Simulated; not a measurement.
# HfCl2 (triplet): geometry optimisation

Where does this start of HfCl2 (triplet) end when it is relaxed?

Computed with an electronic-structure code, Gaussian basis. Level: UKS PBE0/def2-TZVP.

## (1) The system as given

3 atoms, charge 0, spin multiplicity 3.

Atoms are counted from 1 here; the program's logs count them from 0.

Bond lengths: Hf1–Cl2 2.195 Å, Hf1–Cl3 2.195 Å. Angles: Cl2–Hf1–Cl3 180.0°.

The start was built by rule and, where that kept it together, relaxed with GFN2-xTB. Sticks and bond lists go by distance. No spin-orbit coupling is included. Elements past krypton take def2 core potentials. 

## (2) The run

Input file in.yaml:

```yaml
crystal:
  periodic: [false, false, false]
  atoms:
    - {symbol: Hf, position_ang: [0.000000, 0.000000, 0.000000]}
    - {symbol: Cl, position_ang: [0.000000, 0.000000, -2.194651]}
    - {symbol: Cl, position_ang: [0.000000, 0.000000, 2.194651]}
basis:
  gaussian: {orbitals: def2-TZVP}
magnetization: {spin_polarized: true, initial_magnetization: 2}
hamiltonian: {xc: pbe0}
relax: {f_tol: 0.004, max_steps: 80}
```

The run is started by

```sh
$ dft run in.yaml --threads 1 --pin off --events-out ev --progress --plain --max-ram 2176MiB
```

What it wrote:

```text
Functional definition: PBE0
  name "PBE0"
  cite "Adamo & Barone, J. Chem. Phys. 110, 6158 (1999) doi:10.1063/1.478522"
  cite "Perdew, Burke & Ernzerhof, Phys. Rev. Lett. 77, 3865 (1996) doi:10.1103/PhysRevLett.77.3865"
  parent pbe
  parameter a = 0.25
  parameter kappa = 0.804
  parameter beta = 0.06672455060314922
  exchange = (1 - a)*pbe_x(kappa = kappa, mu = beta*pi^2/3) + a*exact_x
  correlation = pbe_c(beta = beta)
929 factors; their error is unknown
mean field evaluation 1: about -26344.7097 eV, gradient 1.4e1 eV
mean field evaluation 2: about -26345.0757 eV, gradient 1.2e1 eV
mean field evaluation 4: about -26345.6433 eV, gradient 1.0e0 eV
mean field evaluation 8: about -26345.7322 eV, gradient 8.6e-2 eV
mean field evaluation 16: about -26345.7322 eV, gradient 9.0e-6 eV
mean field -26345.73223637 eV, -968.1878019078 hartree, gradient 9.0e-6 eV, S^2 2.004673; 0 other end points of the search recorded, 0 dependent functions left out
the calculation of the forces begins
reference -26345.73227232 eV, -968.1878032290 hartree; 24, 22 occupied and 90, 92 virtual orbitals, 929 factors
relax step   1: F+E_penalty+E_count = -26345.73223637 eV  Δ(F+E_penalty+E_count) = +0.000e0 eV  max|allowed force component| = 3.663e0 eV/Å  Δτ_max = 0.0000 Å  (31 SCF iters, accepted)
these checks for a lower state are left out or cut short: starts, cluster_reference, orbital_swaps, neighbouring_geometries, increment
929 factors; their error is unknown
mean field -26346.24403106 eV, -968.2066100158 hartree, gradient 1.1e-5 eV, S^2 2.004789; 0 other end points of the search recorded, 0 dependent functions left out
the calculation of the forces begins
reference -26346.24406569 eV, -968.2066112883 hartree; 24, 22 occupied and 90, 92 virtual orbitals, 929 factors
relax step   2: F+E_penalty+E_count = -26346.24403106 eV  Δ(F+E_penalty+E_count) = -5.118e-1 eV  max|allowed force component| = 5.473e-1 eV/Å  Δτ_max = 0.1997 Å  (39 SCF iters, accepted)
these checks for a lower state are left out or cut short: starts, cluster_reference, orbital_swaps, neighbouring_geometries, increment
929 factors; their error is unknown
mean field evaluation 32: about -26346.2648 eV, gradient 2.6e-5 eV
mean field -26346.26480142 eV, -968.2073733127 hartree, gradient 2.6e-5 eV, S^2 2.004767; 0 other end points of the search recorded, 0 dependent functions left out
the calculation of the forces begins
reference -26346.26483640 eV, -968.2073745980 hartree; 24, 22 occupied and 90, 92 virtual orbitals, 929 factors
relax step   3: F+E_penalty+E_count = -26346.26480142 eV  Δ(F+E_penalty+E_count) = -2.077e-2 eV  max|allowed force component| = 6.853e-3 eV/Å  Δτ_max = 0.0374 Å  (35 SCF iters, accepted)
these checks for a lower state are left out or cut short: starts, cluster_reference, orbital_swaps, neighbouring_geometries, increment
929 factors; their error is unknown
mean field -26346.26480436 eV, -968.2073734207 hartree, gradient 3.5e-5 eV, S^2 2.004768; 0 other end points of the search recorded, 0 dependent functions left out
the calculation of the forces begins
reference -26346.26483933 eV, -968.2073747058 hartree; 24, 22 occupied and 90, 92 virtual orbitals, 929 factors
relax step   4: F+E_penalty+E_count = -26346.26480436 eV  Δ(F+E_penalty+E_count) = -2.939e-6 eV  max|allowed force component| = 2.912e-5 eV/Å  Δτ_max = 0.0004 Å  (35 SCF iters, accepted)
929 factors; their error is unknown
mean field -26346.26480436 eV, -968.2073734207 hartree, gradient 3.5e-5 eV, S^2 2.004768; 2 other end points of the search recorded, 0 dependent functions left out
the calculation of the forces begins
reference -26346.26483933 eV, -968.2073747058 hartree; 24, 22 occupied and 90, 92 virtual orbitals, 929 factors
Total energy: -26346.26483933 eV, -968.2073747058 hartree
Atom 0 at     0.000000    -0.000000     0.000000 Å, force     0.000000    -0.000000    -0.000000 eV/Å
Atom 1 at    -0.000000     0.000000    -2.357363 Å, force    -0.000000     0.000000     0.000029 eV/Å
Atom 2 at    -0.000000     0.000000     2.357363 Å, force    -0.000000     0.000000    -0.000029 eV/Å
Dipole moment:     0.000000     0.000000    -0.000000 e Å
```

It took 19 s on 1 thread of Intel Xeon 6975P-C, shared host; peak memory 0.3 GiB.

Step by step:

```csv
step,energy from step 1 (eV),largest force component (eV/Å)
1,0.0000,3.6633
2,-0.5118,0.5473
3,-0.5326,0.0069
4,-0.5326,0.0000
```

Bonds that changed most:

```csv
bond,before (Å),after (Å),change (Å)
Hf1–Cl2,2.195,2.357,+0.163
Hf1–Cl3,2.195,2.357,+0.163
```

Mulliken charges at the end point, from the report:

```csv
atom,value (e)
Hf1,0.77
Cl2,-0.39
Cl3,-0.39
```

At the end: Bond lengths: Hf1–Cl2 2.357 Å, Hf1–Cl3 2.357 Å. Angles: Cl2–Hf1–Cl3 180.0°.

## (3) Outcome

```
                  quantity           value
                     steps               4
             energy gained        0.533 eV
shift from the start (rms)         0.133 Å
              total energy  -26346.2648 eV
             dipole moment          0.00 D
                      ⟨S²⟩           2.005
```

**Reading.** The bonds of the start are those of the end. Hf1–Cl2 went from 2.195 to 2.357 Å. No vibrations were run, so this is a stationary point, not a proven minimum, and this spin need not be the ground state's.
